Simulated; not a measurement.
# Sc: candidate structures, part 2 of 3

Aim: relax 3 candidate structures of Sc by the same steps and rank them by energy.

DFT r2SCAN, scalar-relativistic, plane waves, PAW.

**6. A loose first relaxation (candidate B)**


Input file input.yaml:

```yaml
crystal:
  lattice:
    - [-1.901849289, 1.901849289, 1.901849289]
    - [1.901849289, -1.901849289, 1.901849289]
    - [1.901849289, 1.901849289, -1.901849289]
  atoms:
    - { symbol: Sc, position: [0.0, 0.0, 0.0] }
basis:
  ecutwfc: 500
kpoints:
  mp_grid: { grid: [6, 6, 6] }
hamiltonian:
  xc: r2scan
scf:
  occupations: { method: gaussian, width: 0.1 }
  lower_state_search: "off"
output:
  forces: true
  stress: true
  eigenvalues: true
relax:
  adjacent_minimum: "off"
  f_tol: 0.04
  max_steps: 70
  cell: { stress_tol: 0.4 }
```

The program printed:

```text
Warning: RAYON_NUM_THREADS=1 ignored (pool sized by the plan → 1); use --threads N
Engine: dft, x86_64-unknown-linux-gnu
Pseudopotentials: kind: paw
Pseudopotential: Sc, paw, valence charge 11, recommended cutoff 500 eV (meta_gga), Sc.paw
Functional definition: r2SCAN
  parameter k0 = 0.174
  parameter k1 = 0.065
  parameter a1 = 4.9479
  exchange = r2scan_x(k0 = k0, k1 = k1, a1 = a1)
  correlation = r2scan_c
Crystal: 1 atoms, lattice volume = 27.516 Å³
Basis set: ecut = 500 eV, 683 PW (Γ), exchange–correlation on 100×100×100 points (64 copies of the dense FFT grid, shifted against one another)
Bands: 10, of which v1, the nominal top of the filled ones, is band 6 counted from 1 (5 counted from 0)
Symmetry: 48 space group operations
Space group: Im-3m (ITA 229), of the structure as read, at distance tolerance 3.0e-5 Å
k-points: 16 of 216
Non-local potential: Sc, projectors of the file, l = 0: 3, l = 1: 2, l = 2: 3, l = 3: 1
PAW form: soft (Blöchl's): semilocal exchange-correlation on the pseudo side does not see the compensation charge
PAW frozen core: Sc, regenerated for the run's functional (the file was generated under x = pbe(κ = 0.804, μ = 0.2195149727645171), c = pbe(β = 0.06672455060314922))
PAW one-centre angular grid: Sc, 590 points (default); XC on 160 Gauss nodes
Initial density: superposition of atomic densities (neutral atoms: chi_scale 0, normalization atom), corrected by the library's trained network
Initial wavefunctions: pseudopotential atomic-orbital guess
Functional: x = r2scan, c = r2scan; τ floored in thin density (d = 2e-4 eV/Å³)
SCF iter   1: F=-2140.442490 eV  HF=-2140.462250 eV  |F-HF|=1.98e-2  |Δ(HF+E_count)|=         —  Δρ=1.29e-2  dr2=5.31e-2  dr2_τ=2.00e-3  ethr=1.77e-3  ⟨swp⟩=4.2  Hψ=855  notcnv=0
preconditioner: auto → none  [insulator: Δε(μ)=0.200 eV  Ē_g=3.993 eV  σ=0.100 eV  W_gap=0.56  n_scr=12 (ndim 8)  ℏωp=12.3 eV  f_vac=0.000  D(μ)=3.24/eV (n_scr^D=42)  ε∞_Penn≈10.4]
SCF iter   2: F=-2140.465754 eV  HF=-2140.465912 eV  |F-HF|=1.58e-4  |Δ(HF+E_count)|=   3.66e-3  Δρ=3.43e-3  dr2=1.56e-3  dr2_τ=9.50e-4  ethr=4.82e-4  ⟨swp⟩=3.0  Hψ=425  notcnv=0  defer=5
SCF iter   3: F=-2140.466173 eV  HF=-2140.465899 eV  |F-HF|=2.74e-4  |Δ(HF+E_count)|=   1.30e-5  Δρ=1.68e-3  dr2=3.45e-4  dr2_τ=5.17e-5  ethr=1.42e-5  ⟨swp⟩=2.6  Hψ=249  notcnv=0  defer=5
SCF iter   4: F=-2140.466197 eV  HF=-2140.466194 eV  |F-HF|=3.19e-6  |Δ(HF+E_count)|=   2.95e-4  Δρ=1.75e-4  dr2=3.83e-6  dr2_τ=7.27e-7  ethr=3.14e-6  ⟨swp⟩=2.0  Hψ=231  notcnv=0  defer=5
iter 5 did not close the SCF: its close was put off for the readings that it lacked (scf_convergence_deferred on its scf_iter line)
SCF iter   5: F=-2140.466197 eV  HF=-2140.466197 eV  |F-HF|=5.83e-8  |Δ(HF+E_count)|=   3.34e-6  Δρ=1.20e-5  dr2=2.00e-8  dr2_τ=5.33e-9  ethr=3.48e-8  ⟨swp⟩=2.4  Hψ=238  notcnv=0  defer=5
SCF iter   6: F=-2140.466197 eV  HF=-2140.466197 eV  |F-HF|=2.72e-10  |Δ(HF+E_count)|=   6.74e-8  Δρ=1.20e-6  dr2=1.20e-10  dr2_τ=7.34e-11  ethr=1.82e-10  ⟨swp⟩=3.2  Hψ=586  notcnv=0
SCF 1 converged in 6 iterations: F = -2140.466197 eV  dr2 = 1.20e-10
relax step   1: F+E_penalty+E_count = -2140.46619740 eV  Δ(F+E_penalty+E_count) = +0.000e0 eV  max|allowed force component| = 0.000e0 eV/Å  Δτ_max = 0.0000 Å  P = -4.462 GPa  Ω = 27.516 Å³  (6 SCF iters, dr2 threshold 1.00e-7 eV, accepted)
Crystal: 1 atoms, lattice volume = 24.935 Å³
Basis set: ecut = 500 eV, 627 PW (Γ), exchange–correlation on 100×100×100 points (64 copies of the dense FFT grid, shifted against one another)
Initial density: handed on by an earlier stage of this run
Initial wavefunctions: those handed on with the density
iter 1 solved again at ethr=1.11e-6 eV; its pass at ethr=3.10e-3 eV (dr2=1.22e-4 eV) is discarded
SCF iter   1: F=-2140.495666 eV  HF=-2140.350097 eV  |F-HF|=1.46e-1  |Δ(HF+E_count)|=         —  Δρ=1.16e-3  dr2=1.25e-4  dr2_τ=5.65e-2  ethr=1.11e-6  ⟨swp⟩=2.0  Hψ=1135  notcnv=0
preconditioner: auto → none  [metal: Δε(μ)=0.068 eV  Ē_g=4.131 eV  σ=0.100 eV  W_gap=0.37  n_scr=0 (ndim 8)  ℏωp=12.9 eV  f_vac=0.000  D(μ)=3.15/eV (n_scr^D=42)]
SCF iter   2: F=-2140.502192 eV  HF=-2140.501975 eV  |F-HF|=2.17e-4  |Δ(HF+E_count)|=   1.52e-1  Δρ=1.18e-3  dr2=3.13e-4  dr2_τ=3.58e-5  ethr=1.11e-6  ⟨swp⟩=3.9  Hψ=395  notcnv=0
SCF iter   3: F=-2140.502236 eV  HF=-2140.502189 eV  |F-HF|=4.70e-5  |Δ(HF+E_count)|=   2.14e-4  Δρ=5.89e-4  dr2=5.61e-5  dr2_τ=6.29e-6  ethr=1.11e-6  ⟨swp⟩=2.2  Hψ=233  notcnv=0
SCF iter   4: F=-2140.502234 eV  HF=-2140.502247 eV  |F-HF|=1.30e-5  |Δ(HF+E_count)|=   5.80e-5  Δρ=2.70e-4  dr2=1.89e-5  dr2_τ=1.73e-6  ethr=5.10e-7  ⟨swp⟩=2.0  Hψ=234  notcnv=0
SCF iter   5: F=-2140.502242 eV  HF=-2140.502242 eV  |F-HF|=7.71e-9  |Δ(HF+E_count)|=   4.82e-6  Δρ=2.04e-5  dr2=3.82e-8  dr2_τ=6.67e-9  ethr=9.09e-10  ⟨swp⟩=3.3  Hψ=706  notcnv=0
SCF 2 converged in 5 iterations: F = -2140.502242 eV  dr2 = 3.82e-8
relax step   2: F+E_penalty+E_count = -2140.50224230 eV  Δ(F+E_penalty+E_count) = -3.604e-2 eV  max|allowed force component| = 0.000e0 eV/Å  Δτ_max = 0.0000 Å  P = +0.530 GPa  Ω = 24.935 Å³  energy of the carried Pulay correction = +1.357e-3 eV  (5 SCF iters, dr2 threshold 1.00e-7 eV, accepted)
Crystal: 1 atoms, lattice volume = 25.186 Å³
iter 1 solved again at ethr=5.06e-8 eV; its pass at ethr=3.10e-3 eV (dr2=5.57e-6 eV) is discarded
SCF iter   1: F=-2140.502424 eV  HF=-2140.501126 eV  |F-HF|=1.30e-3  |Δ(HF+E_count)|=         —  Δρ=1.39e-4  dr2=2.12e-6  dr2_τ=6.21e-4  ethr=5.06e-8  ⟨swp⟩=2.1  Hψ=1084  notcnv=0
preconditioner: auto → none  [metal: Δε(μ)=0.031 eV  Ē_g=4.083 eV  σ=0.100 eV  W_gap=0.17  n_scr=0 (ndim 8)  ℏωp=12.8 eV  f_vac=0.000  D(μ)=3.17/eV (n_scr^D=42)]
SCF iter   2: F=-2140.502471 eV  HF=-2140.502469 eV  |F-HF|=1.91e-6  |Δ(HF+E_count)|=   1.34e-3  Δρ=1.22e-4  dr2=2.52e-6  dr2_τ=2.65e-7  ethr=1.92e-8  ⟨swp⟩=2.9  Hψ=280  notcnv=0
SCF iter   3: F=-2140.502471 eV  HF=-2140.502471 eV  |F-HF|=6.73e-7  |Δ(HF+E_count)|=   1.48e-6  Δρ=6.43e-5  dr2=7.32e-7  dr2_τ=6.84e-8  ethr=1.92e-8  ⟨swp⟩=2.0  Hψ=223  notcnv=0
SCF iter   4: F=-2140.502471 eV  HF=-2140.502471 eV  |F-HF|=4.56e-9  |Δ(HF+E_count)|=   7.40e-7  Δρ=9.89e-6  dr2=2.34e-8  dr2_τ=1.13e-9  ethr=9.09e-10  ⟨swp⟩=2.0  Hψ=561  notcnv=0
SCF 3 converged in 4 iterations: F = -2140.502471 eV  dr2 = 2.34e-8
relax step   3: F+E_penalty+E_count = -2140.50247145 eV  Δ(F+E_penalty+E_count) = -2.291e-4 eV  max|allowed force component| = 0.000e0 eV/Å  Δτ_max = 0.0000 Å  P = -0.057 GPa  Ω = 25.186 Å³  energy of the carried Pulay correction = +1.219e-3 eV  (4 SCF iters, dr2 threshold 1.00e-7 eV, accepted)
Basis set: ecut = 500 eV, 627 PW (Γ), exchange–correlation on 96×96×96 points (64 copies of the dense FFT grid, shifted against one another)
Initial wavefunctions: pseudopotential atomic-orbital guess (no wavefunctions were taken with the density)
iter 1 solved again at ethr=2.01e-8 eV; its pass at ethr=3.10e-3 eV (dr2=2.21e-6 eV) is discarded
SCF iter   1: F=-2140.501372 eV  HF=-2140.501368 eV  |F-HF|=3.98e-6  |Δ(HF+E_count)|=         —  Δρ=2.35e-4  dr2=1.48e-6  dr2_τ=1.64e-5  ethr=2.01e-8  ⟨swp⟩=3.1  Hψ=1293  notcnv=0
preconditioner: auto → none  [metal: Δε(μ)=0.032 eV  Ē_g=4.086 eV  σ=0.100 eV  W_gap=0.18  n_scr=0 (ndim 8)  ℏωp=12.8 eV  f_vac=0.000  D(μ)=3.17/eV (n_scr^D=42)]
SCF iter   2: F=-2140.501372 eV  HF=-2140.501371 eV  |F-HF|=6.77e-7  |Δ(HF+E_count)|=   3.42e-6  Δρ=1.17e-4  dr2=3.49e-7  dr2_τ=6.60e-7  ethr=1.35e-8  ⟨swp⟩=2.1  Hψ=250  notcnv=0
SCF iter   3: F=-2140.501372 eV  HF=-2140.501372 eV  |F-HF|=4.85e-9  |Δ(HF+E_count)|=   7.02e-7  Δρ=5.21e-6  dr2=7.36e-10  dr2_τ=2.70e-9  ethr=3.17e-9  ⟨swp⟩=2.4  Hψ=231  notcnv=0
SCF iter   4: F=-2140.501372 eV  HF=-2140.501372 eV  |F-HF|=2.18e-11  |Δ(HF+E_count)|=   5.25e-9  Δρ=5.85e-7  dr2=5.20e-11  dr2_τ=1.54e-11  ethr=5.82e-12  ⟨swp⟩=4.0  Hψ=494  notcnv=0
SCF 4 converged in 4 iterations: F = -2140.501372 eV  dr2 = 5.20e-11
relax step   4: F+E_penalty+E_count = -2140.50137214 eV  Δ(F+E_penalty+E_count) = +1.099e-3 eV  max|allowed force component| = 0.000e0 eV/Å  Δτ_max = 0.0000 Å  P = -0.077 GPa  Ω = 25.186 Å³  stress off target by 7.73e-2 GPa  SCF on the basis re-selected at this cell (its energy is not comparable with the rows above)  (4 SCF iters)
basis re-selected at this cell: Δ(F+E_penalty+E_count) = +1.099e-3 eV, ΔP = -0.020 GPa vs the last step (what re-selecting the basis moved, of the pressure what is left beyond the Pulay correction that the steps carried, after the strain that the cell walked since its last selection, with what the two solves' SCF thresholds leave and, on support functions, any second-order correction that the steps lacked; it is no measure of the basis error at this ecutwfc). The dense FFT grid was sized anew with the basis: this SCF ran on 24×24×24 points, the steps before it on 25×25×25, so part of this shift can come from that change (see relax.cell in the input reference). This SCF's stress stands 7.73e-2 GPa from its target on what of the cell is left free (relax.cell.stress_tol is 4.00e-1 GPa) and its largest allowed force component is 0.00e0 eV/Å (relax.f_tol is 4.00e-2 eV/Å): within both
SCF converged after 4 iterations
Free energy (F): -2140.501372 eV
Harris-Foulkes:  -2140.501372 eV  (|F-HF|=2.18e-11)
Internal energy: -2140.485508 eV  (E = F + TS)
E sigma→0 (E₀):  -2140.493440 eV
Entropy (-TS):   -0.015865 eV (-15.865 meV/atom)
Fermi energy:    9.139224 eV
--- Per-component energies (eV) ---
  E_band       = -183.774368
  E_kinetic    = 259.502955
  E_local      = -846.486917  (includes V_loc(G=0)·N_el)
  E_nonlocal   = 81.531956
  E_hartree    = 287.201792
  E_xc         = -99.757839
  E_vxc        = -140.907072  (∫ρ·V_xc dr)
  E_paw        = -963.778872  (= ΣΔE_a)
  E_vpaw       = -121.073943  (= ΣTr[D̂ρ^β])
  E_aug_tail   = 0.000005  (compensation charges beyond the density's cutoff)
  E_vtau       = 9.255278  (kinetic-family band-sum trace: ∫τ·v_τ [+ j·A + Jᵃ·Aᵃ] dr)
  E_ewald      = -858.460096
  E_core_change = -0.238492  (= ΣΔE_core)
  E_smearing   = -0.015865  (= −TS)
  E_closure    = 0.000000  (closes the sum)
  Σ components = -2140.501372   (vs F -2140.501372, Δ=0.00e0)
--- Forces (eV/Å), atoms counted from 1 ---
  atom   1  Sc    -0.00000000     0.00000000    -0.00000000
  max |Σ_I F_I| component: 6.98e-32 eV/Å
--- Stress (GPa, compression-positive) ---
       -0.077267       0.000000      -0.000000
        0.000000      -0.077267       0.000000
       -0.000000      -0.000000      -0.077267
  P = ⅓ Tr σ = -0.0773 GPa (-0.773 kbar)
--- Band table (eV; the first three rows and the last of 16) ---
  k-point 0: bands = ["-42.6798", "-20.0977", "-20.0977", "-20.0977", "3.6102", "10.8208", "10.8208", "10.8208", "12.1365", "12.1365"]
  k-point 1: bands = ["-42.6652", "-20.1932", "-20.1274", "-20.0982", "4.3490", "10.4765", "10.5510", "11.3452", "11.8924", "12.1654"]
  k-point 2: bands = ["-42.6357", "-20.3793", "-20.1863", "-20.0992", "6.1721", "9.6602", "9.8721", "12.0542", "12.3140", "12.6275"]
  k-point 15: bands = ["-42.5792", "-20.3541", "-20.3541", "-20.3541", "7.8840", "7.8840", "13.1902", "13.1902", "13.1902", "15.5156"]
--- Relaxed structure (3 steps of the walk, 3 accepted, 1 SCFs on fresh bases) ---
  F+E_penalty+E_count = -2140.50137214 eV   max|allowed force component| = 0.000e0 eV/Å   (the final SCF, on the basis selected at the relaxed cell)
  cell:  # Å, volume = 25.1861 Å³
    - [-1.8465751296338113, 1.8465751296338113, 1.8465751296338113]
    - [1.8465751296338113, -1.8465751296338113, 1.8465751296338113]
    - [1.8465751296338113, 1.8465751296338113, -1.8465751296338113]
  atoms:
    - { symbol: Sc, position: [0.0, 0.0, 0.0] }
```

Wall time 2.9 s (1 thread of an x86-64 CPU, shared host); peak memory 0.4 GiB.

Relaxation path:

```
step  E - E(step 1) (eV/cell)  largest force component (eV/Å)  pressure (GPa)  volume (Å³)
   1                   0.0000                          0.0000           -4.46        27.52
   2                  -0.0360                          0.0000            0.53        24.94
   3                  -0.0363                          0.0000           -0.06        25.19
   4                  -0.0352                          0.0000           -0.08        25.19
```

Step 1 is the start. Step 4 repeats the geometry before it on a plane-wave basis chosen anew for that cell, so its energy need not be comparable with the rows above.

Lengths and angles in the start's conventional setting:

|  | before | after | change |
| --- | --- | --- | --- |
| a (Å) | 3.804 | 3.693 | -2.9 % |
| b (Å) | 3.804 | 3.693 | -2.9 % |
| c (Å) | 3.804 | 3.693 | -2.9 % |
| volume (Å³/atom) | 27.52 | 25.19 | -8.5 % |
| shortest distance (Å) | 3.294 | 3.198 | -2.9 % |
| space group (0.01 Å) | Im-3m | Im-3m | same |

Forces and stress were held to the start's 48 operations: a distortion of lower symmetry was not tested.

**7. Full relaxation (candidate B)**

Input file input.yaml:

```yaml
crystal:
  lattice:
    - [-1.8465751296, 1.8465751296, 1.8465751296]
    - [1.8465751296, -1.8465751296, 1.8465751296]
    - [1.8465751296, 1.8465751296, -1.8465751296]
  atoms:
    - { symbol: Sc, position: [0.0, 0.0, 0.0] }
basis:
  ecutwfc: 500
kpoints:
  mp_grid: { grid: [16, 16, 16] }
hamiltonian:
  xc: r2scan
scf:
  occupations: { method: gaussian, width: 0.1 }
output:
  forces: true
  stress: true
  eigenvalues: true
relax:
  adjacent_minimum: "off"
  f_tol: 0.01
  max_steps: 80
  cell: { stress_tol: 0.05 }
```

The program printed (excerpt; [...] marks lines left out):

```text
Warning: RAYON_NUM_THREADS=1 ignored (pool sized by the plan → 1); use --threads N
[...]
[... 3 set-up lines as earlier in the session ...]
[...]
Crystal: 1 atoms, lattice volume = 25.186 Å³
Basis set: ecut = 500 eV, 627 PW (Γ), exchange–correlation on 96×96×96 points (64 copies of the dense FFT grid, shifted against one another)
[...]
--- Relaxed structure (2 steps of the walk, 2 accepted, 1 SCFs on fresh bases) ---
  F+E_penalty+E_count = -2140.50008397 eV   max|allowed force component| = 0.000e0 eV/Å   (the final SCF, on the basis selected at the relaxed cell)
  cell:  # Å, volume = 25.0839 Å³
    - [-1.8440741674284093, 1.8440741674284093, 1.8440741674284093]
    - [1.8440741674284093, -1.8440741674284093, 1.8440741674284093]
    - [1.8440741674284093, 1.8440741674284093, -1.8440741674284093]
  atoms:
    - { symbol: Sc, position: [0.0, 0.0, 0.0] }
```

Wall time 8.2 s (1 thread of an x86-64 CPU, shared host); peak memory 0.47 GiB.

Step by step:

```
step  energy from step 1 (eV/cell)  largest force component (eV/Å)  pressure (GPa)  volume (Å³)
   1                        0.0000                          0.0000           -0.19        25.19
   2                       -0.0001                          0.0000            0.03        25.08
   3                       -0.0001                          0.0000            0.03        25.08
```

Step 1 is the start. Step 3 repeats the geometry before it on a plane-wave basis chosen anew for that cell, so its energy need not be comparable with the rows above.

Lengths and angles in the start's conventional setting:

|  | before | after | change |
| --- | --- | --- | --- |
| a (Å) | 3.693 | 3.688 | -0.1 % |
| b (Å) | 3.693 | 3.688 | -0.1 % |
| c (Å) | 3.693 | 3.688 | -0.1 % |
| volume (Å³/atom) | 25.19 | 25.08 | -0.4 % |
| shortest distance (Å) | 3.198 | 3.194 | -0.1 % |
| space group (0.01 Å) | Im-3m | Im-3m | same |

Forces and stress were held to the start's 48 operations: a distortion of lower symmetry was not tested.

**8. Candidate C: alpha-mercury type (R-3m, No. 166)**

Symmetry: R-3m, No. 166, trigonal system. Conventional cell: a = 3.504 Å, b = 3.504 Å, c = 6.788 Å, α = 90.00°, β = 90.00°, γ = 120.00°. Sc (site symmetry -3m) is surrounded by 6 Sc at 3.04 Å.

```cif
data_structure
_symmetry_space_group_name_H-M 'R-3m:H'
_symmetry_Int_Tables_number 166
_cell_length_a 3.5044
_cell_length_b 3.5044
_cell_length_c 6.7880
_cell_angle_alpha 90.000
_cell_angle_beta 90.000
_cell_angle_gamma 120.000
_cell_volume 72.19
loop_
_atom_site_label
_atom_site_type_symbol
_atom_site_symmetry_multiplicity
_atom_site_Wyckoff_symbol
_atom_site_fract_x
_atom_site_fract_y
_atom_site_fract_z
_atom_site_occupancy
Sc1 Sc 3 a 0.00000 0.00000 0.00000 1
```

**9. Probe: one point at the start (candidate C)**

Input file input.yaml:

```yaml
crystal:
  lattice:
    - [1.7522075843, 1.0116375205, 2.2626767128]
    - [-1.7522075843, 1.0116375205, 2.2626767128]
    - [0.0, -2.0232750409, 2.2626767128]
  atoms:
    - { symbol: Sc, position: [0.0, 0.0, 0.0] }
basis:
  ecutwfc: 500
kpoints:
  mp_grid: { grid: [6, 6, 6] }
hamiltonian:
  xc: r2scan
scf:
  occupations: { method: gaussian, width: 0.1 }
  lower_state_search: "off"
output:
  forces: true
  stress: true
  eigenvalues: true
```

The program printed (excerpt; [...] marks lines left out):

```text
[...]
SCF converged after 6 iterations
Free energy (F): -2140.324632 eV
[...]
E sigma→0 (E₀):  -2140.319484 eV
Entropy (-TS):   -0.010297 eV (-10.297 meV/atom)
Fermi energy:    9.710232 eV
[...]
--- Forces (eV/Å), atoms counted from 1 ---
  atom   1  Sc     0.00000000    -0.00000000     0.00000000
[...]
--- Stress (GPa, compression-positive) ---
       -2.934065       0.000000      -0.000000
        0.000000      -2.934065       0.000000
       -0.000000       0.000000      12.674443
  P = ⅓ Tr σ = 2.2688 GPa (22.688 kbar)
--- Band table (eV; the first three rows and the last of 32) ---
  k-point 0: bands = ["-41.9650", "-19.3661", "-19.3661", "-19.2905", "4.0884", "10.4904", "10.4904", "12.7245", "13.2303", "13.2303"]
[...]
```

Run time: 1.3 s. Hardware: 1 thread of an x86-64 CPU, shared host; peak memory 0.39 GiB.

The probe gives pressure 2.3 GPa, largest force 0.00 eV/Å, gap on this mesh none (metal). The gap decides the next run's mesh: 15×15×15 points.

(Continued in part 3 of 3.)
